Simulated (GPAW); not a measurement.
The system is InAu3.

```
CELL_PARAMETERS angstrom
3.16059 0.00000 0.00000
-1.58029 2.73715 0.00000
0.00000 0.00000 9.05757
ATOMIC_POSITIONS crystal
Au 0.33333 0.66667 0.75160
Au 0.33333 0.66667 0.24840
Au 0.66667 0.33333 0.50000
In 0.66667 0.33333 0.00000
```

The cell comes from a database or a generator and needn't be the stable form of this composition.

| Quantity | Value |
| --- | --- |
| Program | GPAW 26.7.0 |
| Task | relaxation of cell and atoms |
| Functional | PBEsol |
| Potentials or basis | PAW data sets generated in the run's folder for this functional |
| Cutoff | 600 eV |
| Basis | pw |
| k mesh | 6 × 6 × 2 |
| Occupations | fermi-dirac, width 0.05 eV |
| Spin | no spin polarisation |

At the start: pressure -6.4 GPa; volume 19.59 Å³/atom.

Q: Where does the relaxation end?

A: Over 17 steps the energy falls by 34.6 meV/atom and the volume is 19.23 Å³/atom (-1.8 %); space group P-6m2 (No. 187, to 0.05 Å).

Step by step:
```
step  energy change (eV)  largest force (eV/Å)  pressure (GPa)  volume (Å³)
   1              0.0000                0.0028           -6.35        78.36
   2             -0.0246                0.0051           -5.54        77.71
   3             -0.0908                0.0594            0.88        73.63
   4             -0.0922                0.0471           -0.01        74.12
   5             -0.0923                0.0426            0.02        74.10
   6             -0.0940                0.0644            0.31        74.03
   7             -0.0944                0.0831            0.21        74.11
   8             -0.0964                0.1651           -0.23        74.54
   9             -0.1037                0.3290           -0.81        75.42
  10             -0.1080                0.4049           -1.52        76.74
  11             -0.1157                0.2701           -1.49        76.47
  12             -0.1290                0.0401           -0.60        76.06
  13             -0.1319                0.0146           -0.11        76.12
  14             -0.1339                0.0033            0.01        76.40
  15             -0.1138                0.0295            0.43        78.01
  16             -0.1363                0.0123            0.03        76.67
  17             -0.1383                0.0113            0.06        76.92
```

Final structure:
```
Au In
1.0
     3.30426    0.00000    0.00000
    -1.65213    2.86157    0.00000
     0.00000    0.00000    8.13495
Au In
3 1
Direct
  0.33333 0.66667 0.75185
  0.33333 0.66667 0.24815
  0.66667 0.33333 0.50000
  0.66667 0.33333 0.00000
```

Caveat: the k mesh is coarse (spacing up to 0.38 Å⁻¹), so the values aren't converged; with this Au data set, volumes or pressures lay over 1.5 % or 2 GPa off other programs in two to four cells of ten; the real-space grid changes only in steps as the cell moves.

The PBEsol cell relaxation behind this (4 atoms in its input) needed 8.7 min on one thread of Arm Neoverse V1. The host was shared with other jobs, which can slow a run.
